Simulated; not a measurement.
# Mg: response to strain

Mg is deformed so: equal xy, yz and zx engineering shear strains of -1 %. What stress and forces result, by LAPW, PAW and all-electron datasets made for the crystal?

Method: DFT LDA, scalar-relativistic.

**1. The starting structure**

Symmetry: Im-3m, No. 229, cubic system. The conventional cell has a = 2.953 Å, b = 2.953 Å, c = 2.953 Å, α = 90.00°, β = 90.00°, γ = 90.00°. Mg (site symmetry m-3m) is surrounded by 8 Mg at 2.56 Å.

Coordinates:

```
CELL_PARAMETERS angstrom
-1.47650 1.47650 1.47650
1.47650 -1.47650 1.47650
1.47650 1.47650 -1.47650
ATOMIC_POSITIONS crystal
Mg 0.00000 0.00000 0.00000
```

**2. After the deformation**

Space group Im-3m before, R-3m after.

**3. All-electron LAPW**

input.yaml

```yaml
crystal:
  lattice:
    - [-1.491265, 1.4765, 1.4765]
    - [1.4765, -1.491265, 1.4765]
    - [1.4765, 1.4765, -1.491265]
  atoms:
    - { symbol: Mg, position: [0.0, 0.0, 0.0] }
kpoints:
  mp_grid: { grid: [19, 19, 19] }
  band_path:
    path:
      - [0.0, 0.0, 0.0]
      - [0.0, 0.0, 0.5]
      - [-0.5, 0.5, 0.5]
      - [-0.7524689983, 0.2475310017, 0.2475310017]
      - [0.2475310017, 0.2475310017, 0.2475310017]
      - [0.0, 0.0, 0.0]
      - [-0.5, 0.0, 0.5]
    npoints: 5
scf:
  occupations: { method: fermi_dirac, width: 0.03 }
hamiltonian:
  xc: lda
  pseudopotentials: { kind: all_electron, lapw: { basis_error: 0.0005 } }
output:
  forces: true
  stress: true
  eigenvalues: true
```

On the command line:

```console
$ dft run input.yaml --threads 1 --pin off --max-ram 3072MiB --backend cpu --events-out ev --progress --plain --runs-dir out
```

Output, shortened:

```text
LAPW: plane waves up to 7.682 Å⁻¹, error target 5.0e-4 eV per atom; small_component_spin mean_spin; Mg in spheres of 1.266 Å, 10 of its electrons in bands, Dirac shells []
[...]
Pseudopotentials: kind: all_electron
Pseudopotential: Mg, LAPW, valence charge 10, Koelling and Harmon's equation, gaussian nucleus
Functional definition: SPW92
[...]
Crystal: 1 atoms, lattice volume = 12.874 Å³
Basis set: ecut = 224.8295566680119 eV, 87 PW (Γ), exchange–correlation at level 2
Bands: 9, of which v1, the nominal top of the filled ones, is band 5 counted from 1 (4 counted from 0)
Symmetry: 12 space group operations
Space group: R-3m (ITA 166), of the structure as read, at distance tolerance 2.3e-5 Å
k-points: 670 of 6859
[...]
SCF iter   1: F=—  HF=-5428.243538 eV  |F-HF|=—  |Δ(HF+E_count)|=         —  Δρ=1.48e-2  dr2=1.80e-2  ethr=1.79e-4  ⟨swp⟩=3.3  Hψ=48071  notcnv=0
[...]
SCF iter   5: F=-5428.224940 eV  HF=-5428.224940 eV  |F-HF|=5.79e-10  |Δ(HF+E_count)|=   1.92e-7  Δρ=2.71e-6  dr2=4.94e-10  ethr=7.62e-10  ⟨swp⟩=2.0  Hψ=15072  notcnv=0
[...]
NSCF: frozen V_eff on 31 k-points
SCF converged after 5 iterations
Free energy (F): -5428.224940 eV
[...]
E sigma→0 (E₀):  -5428.224414 eV
Entropy (-TS):   -0.001051 eV (-1.051 meV/atom)
Fermi energy:    11.264965 eV
[...]
--- Forces (eV/Å), atoms counted from 1 ---
  atom   1  Mg    -0.00000000    -0.00000000    -0.00000000
[...]
--- Stress (GPa, compression-positive) ---
       55.601462       1.310676       1.310676
        1.310676      55.601462       1.310676
        1.310676       1.310676      55.601462
  P = ⅓ Tr σ = 55.6015 GPa (556.015 kbar)
--- Band table (eV; the first three rows and the last of 670) ---
  k-point 0: bands = ["-63.7407", "-31.0144", "-31.0144", "-31.0113", "1.4144", "28.3275", "28.5072", "28.5072", "31.3816"]
[...]
```

Wall time 22 s (1 thread of Arm Neoverse V1, shared host); peak memory 0.44 GiB.

In short: pressure 55.60 GPa; no gap.

**4. PAW with frozen cores**

input.yaml

```yaml
crystal:
  lattice:
    - [-1.491265, 1.4765, 1.4765]
    - [1.4765, -1.491265, 1.4765]
    - [1.4765, 1.4765, -1.491265]
  atoms:
    - { symbol: Mg, position: [0.0, 0.0, 0.0] }
kpoints:
  mp_grid: { grid: [19, 19, 19] }
scf:
  occupations: { method: fermi_dirac, width: 0.03 }
hamiltonian:
  xc: lda
  pseudopotentials: { kind: paw }
output:
  forces: true
  stress: true
  eigenvalues: true
  efg: { contact_densities: true }
  write_density: true
  write_potential: true
  elf: true
  volumetric_format: npy
```

On the command line:

```console
$ dft run input.yaml --threads 1 --pin off --max-ram 3072MiB --backend cpu --events-out ev --progress --plain --runs-dir out
```

Output, shortened:

```text
[...]
Pseudopotentials: kind: paw
Pseudopotential: Mg, paw, valence charge 10, recommended cutoff 420 eV (normal)
[... 1 set-up line as earlier in the session ...]
[...]
Crystal: 1 atoms, lattice volume = 12.874 Å³
Basis set: ecut = 420 eV, 243 PW (Γ)
Bands: 9, of which v1, the nominal top of the filled ones, is band 5 counted from 1 (4 counted from 0)
[... 2 set-up lines as earlier in the session ...]
k-points: 670 of 6859
[...]
SCF iter   1: F=—  HF=-1900.593019 eV  |F-HF|=—  |Δ(HF+E_count)|=         —  Δρ=8.97e-3  dr2=2.97e-3  ethr=1.77e-3  ⟨swp⟩=5.9  Hψ=43240  notcnv=0
[...]
SCF iter   6: F=-1900.588029 eV  HF=-1900.588029 eV  |F-HF|=1.82e-12  |Δ(HF+E_count)|=  2.39e-10  Δρ=3.16e-7  dr2=6.12e-12  ethr=1.68e-12  ⟨swp⟩=4.0  Hψ=25884  notcnv=0
[...]
SCF converged after 6 iterations
Free energy (F): -1900.588029 eV
[...]
E sigma→0 (E₀):  -1900.587504 eV
Entropy (-TS):   -0.001052 eV (-1.052 meV/atom)
Fermi energy:    11.722529 eV
[...]
--- Forces (eV/Å), atoms counted from 1 ---
  atom   1  Mg     0.00000000    -0.00000000     0.00000000
[...]
--- Stress (GPa, compression-positive) ---
       55.507899       1.310509       1.310509
        1.310509      55.507899       1.310509
        1.310509       1.310509      55.507899
  P = ⅓ Tr σ = 55.5079 GPa (555.079 kbar)
--- PAW observables at the nuclei: V_zz in 10²¹ V/m², potentials from the cell's mean, atoms counted from 1 ---
  atom   1  Mg V_zz =    +0.007440   η = 0.0000   by run symmetry: allowed
            electrostatic potential = -1104.909055 V   contact ρ = 7719.941118 e/Å³
--- Band table (eV; the first three rows and the last of 670) ---
  k-point 0: bands = ["-63.2746", "-30.5528", "-30.5528", "-30.5500", "1.8728", "28.7532", "28.9332", "28.9332", "31.8175"]
[...]
```

Wall time 8.3 s (1 thread of Arm Neoverse V1, shared host); peak memory 0.36 GiB.

Result: pressure 55.51 GPa; no gap.

The fields are shown in the conventional cell of this run's space group, carried over from its grid by interpolation.

Density in a lattice plane of the grid's cell (edges 4.20 and 2.53 Å, at 0.000 of the third edge), which holds Mg.

Ten even steps from '0' (0.18 e/Å³) to '9' (31.33 e/Å³):
```
752000000000000000000025
210000000000000000000001
000000000000000000000000
000000000000000000000000
000000000000000000000000
000000000000000000000000
000000000000000000000000
000000000000000000000000
000000000000000000000000
210000000000000000000001
752000000000000000000025
974100000000000000000147
```
Columns run along the first of these edges and rows up along the second, over one cell in 24 and 12 even steps from the bottom left corner. Atoms in the plane (fractional): Mg at (0.00, 0.00).

ELF in the same plane.

Ten even steps from ' ' (0.08) to '@' (0.65):
```
--==++==..  ::**@@@@@@@@@@@@@@@@@@**::  ..==++==
++**++::    ==##@@@@%%%%%%%%%%@@@@##==    ::++**
----..    ::**%%@@%%####**####%%@@%%**::    ..--
        --**%%@@@@%%##**++**##%%@@@@%%**--      
..::--++##@@@@@@@@%%**++++++**%%@@@@@@@@##++--::
++++**%%@@@@@@@@@@%%**++++++**%%@@@@@@@@@@%%**++
..::--++##@@@@@@@@%%**++++++**%%@@@@@@@@##++--::
        --**%%@@@@%%##**++**##%%@@@@%%**--      
----..    ::**%%@@%%####**####%%@@%%**::    ..--
++**++::    ==##@@@@%%%%%%%%%%@@@@##==    ::++**
--==++==..  ::**@@@@@@@@@@@@@@@@@@**::  ..==++==
..::++++::  ::**@@@@@@@@@@@@@@@@@@**::  ::++++::
```
Columns run along the first of these edges and rows up along the second, over one cell in 24 and 12 even steps from the bottom left corner. Atoms in the plane (fractional): Mg at (0.00, 0.00).

Both are smooth fields of the valence electrons: close to the nuclei they are not physical.

Maxima of ELF outside the ion cores: 0.65 between the atoms, 1.6 Å from Mg.

**5. Datasets made for this crystal**

input.yaml: that of step 4 with these lines changed.

```diff
@@ -13,3 +13,3 @@
   xc: lda
-  pseudopotentials: { kind: paw }
+  pseudopotentials: { kind: all_electron, datasets: crystal }
 output:
@@ -19,5 +19 @@
   efg: { contact_densities: true }
-  write_density: true
-  write_potential: true
-  elf: true
-  volumetric_format: npy
```

On the command line:

```console
$ dft run input.yaml --threads 1 --pin off --max-ram 3072MiB --backend cpu --events-out ev --progress --plain --runs-dir out
```

Output, shortened:

```text
[...]
[... 1 set-up line as earlier in the session ...]
Pseudopotential: Mg, paw, valence charge 10, recommended cutoff 160 eV (normal), Koelling and Harmon's equation, gaussian nucleus
[... 1 set-up line as earlier in the session ...]
[...]
Crystal: 1 atoms, lattice volume = 12.874 Å³
Basis set: ecut = 160 eV, 55 PW (Γ)
Bands: 5, of which v1, the nominal top of the filled ones, is band 1 counted from 1 (0 counted from 0)
[... 2 set-up lines as earlier in the session ...]
k-points: 670 of 6859
[...]
SCF iter   1: F=—  HF=-5428.293027 eV  |F-HF|=—  |Δ(HF+E_count)|=         —  Δρ=2.07e-2  dr2=5.40e-2  ethr=2.66e-3  ⟨swp⟩=3.2  Hψ=21190  notcnv=0
[...]
SCF iter   6: F=-5428.224984 eV  HF=-5428.224984 eV  |F-HF|=7.78e-10  |Δ(HF+E_count)|=   3.05e-8  Δρ=1.12e-6  dr2=6.68e-11  ethr=8.38e-10  ⟨swp⟩=2.2  Hψ=4220  notcnv=0  defer=2
[...]
Fermi energy:    11.264979 eV
[...]
  The terms above E_closure are by the made datasets' own strengths, without shells solved beside the bands.
--- Forces (eV/Å), atoms counted from 1 ---
  atom   1  Mg     0.00000000    -0.00000000    -0.00000000
[...]
--- Stress (GPa, compression-positive) ---
       55.601022       1.310685       1.310685
        1.310685      55.601022       1.310685
        1.310685       1.310685      55.601022
  P = ⅓ Tr σ = 55.6010 GPa (556.010 kbar)
  It holds what live shells' own plane waves past their cutoff add
--- PAW observables at the nuclei: V_zz in 10²¹ V/m², potentials from the cell's mean, atoms counted from 1 ---
  atom   1  Mg V_zz =    -0.000896   η = 0.0000   by run symmetry: allowed
            electrostatic potential = -1102.854058 V   contact ρ = 7724.151574 e/Å³
--- Band table (eV; the first three rows and the last of 670) ---
  k-point 0: bands = ["1.4144", "28.3277", "28.5075"]
[...]
```

It took 8.4 s on 1 thread of Arm Neoverse V1, shared host; peak memory 0.32 GiB.

Read from it: pressure 55.60 GPa; no gap.

**6. Stress and forces compared**

Stress (GPa, compression positive):

```csv
method,xx,yy,zz,yz,xz,xy
LAPW,55.60,55.60,55.60,1.31,1.31,1.31
PAW,55.51,55.51,55.51,1.31,1.31,1.31
crystal datasets,55.60,55.60,55.60,1.31,1.31,1.31
```

```
          method  pressure (GPa)  Vzz Mg (10²¹ V/m²)  SCF cycles, all passes
            LAPW           55.60                   –                       5
             PAW           55.51                0.01                       6
crystal datasets           55.60                0.00                       6
```

**7. Outcome**

```
                                 quantity                                              value
                                 pressure  LAPW 55.60, PAW 55.51, crystal datasets 55.60 GPa
largest shear or deviatoric stress (LAPW)                                           1.31 GPa
```

In words: The largest part of the stress beyond the pressure is 1.31 GPa in size. No run of the undeformed cell stands beside it, so the pressure holds what the given cell had before the change. PAW: stress within 0.09 GPa of LAPW. Crystal datasets: stress within 0.01 GPa of LAPW.
